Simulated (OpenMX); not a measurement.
Write the native input for OpenMX 3.8.5 that does the following.

- Task: single point
- Functional: PBE
- Potentials or basis: OpenMX 2013 PBE set, W7.0-s3p2d2f1, Ge7.0-s3p2d2, grid cutoff 400 Ry
- k mesh: 11 × 11 × 11
- Occupations: fermi-dirac, width 0.05 eV
- Spin: no spin polarisation
- Mixing scheme: rmm-diisk
- SCF threshold: 1e-08 Ha
- Solver: band
- Max SCF cycles: 100

Ge2W:

```
W Ge
1.0
    -1.66000    1.66000    4.09600
     1.66000   -1.66000    4.09600
     1.66000    1.66000   -4.09600
W Ge
1 2
Direct
  0.00000 0.00000 0.00000
  0.66670 0.66670 0.00000
  0.33330 0.33330 0.00000
```

One way to write it, as run:

Ge2W.dat

```
System.CurrrentDirectory             ./
System.Name                          Ge2W
DATA.PATH                            ./DFT_DATA13
level.of.stdout                      1
level.of.fileout                     1
Species.Number                       2
<Definition.of.Atomic.Species
  W   W7.0-s3p2d2f1          W_PBE13
  Ge  Ge7.0-s3p2d2           Ge_PBE13
Definition.of.Atomic.Species>

Atoms.Number                         3
Atoms.SpeciesAndCoordinates.Unit     FRAC
<Atoms.SpeciesAndCoordinates
    1  W     0.0000000000    0.0000000000    0.0000000000   6.000  6.000
    2  Ge    0.6667000000    0.6667000000    0.0000000000   2.000  2.000
    3  Ge    0.3333000000    0.3333000000    0.0000000000   2.000  2.000
Atoms.SpeciesAndCoordinates>

Atoms.UnitVectors.Unit               Ang
<Atoms.UnitVectors
    -1.6600000000    1.6600000000    4.0960000000
     1.6600000000   -1.6600000000    4.0960000000
     1.6600000000    1.6600000000   -4.0960000000
Atoms.UnitVectors>

scf.XcType                           GGA-PBE
scf.SpinPolarization                 off
scf.ElectronicTemperature            580.226
scf.energycutoff                     400.0
scf.maxIter                          100
scf.EigenvalueSolver                 band
scf.Kgrid                            11 11 11
scf.Mixing.Type                      rmm-diisk
scf.Init.Mixing.Weight               0.05
scf.Min.Mixing.Weight                0.001
scf.Max.Mixing.Weight                0.3
scf.Mixing.History                   25
scf.Mixing.StartPulay                8
scf.criterion                        1.0e-8
scf.stress.tensor                    on
MD.Type                              nomd
```

Potentials or basis: OpenMX 2013 PBE set, W7.0-s3p2d2f1, Ge7.0-s3p2d2, grid cutoff 400 Ry.

Run with:

```bash
$ openmx Ge2W.dat -nt 1 > Ge2W.std
```

Results of the run:

```json
{
 "Pressure": "7.6 GPa",
 "Largest force": "0.598 eV/Å",
 "Band gap on the k mesh": "none (metal or under the smearing width)",
 "Mulliken charges": "W +0.09; Ge -0.04 e"
}
```

Caveat: Mulliken charges move with the basis; the cell's inner coordinates are idealised or old, which leaves forces on the atoms; the basis of atomic orbitals isn't converged, which shifts pressures, moduli and gaps.

Run time: 4.5 min on 1 thread of Arm Neoverse V1 (shared host), peak memory 0.78 GiB.
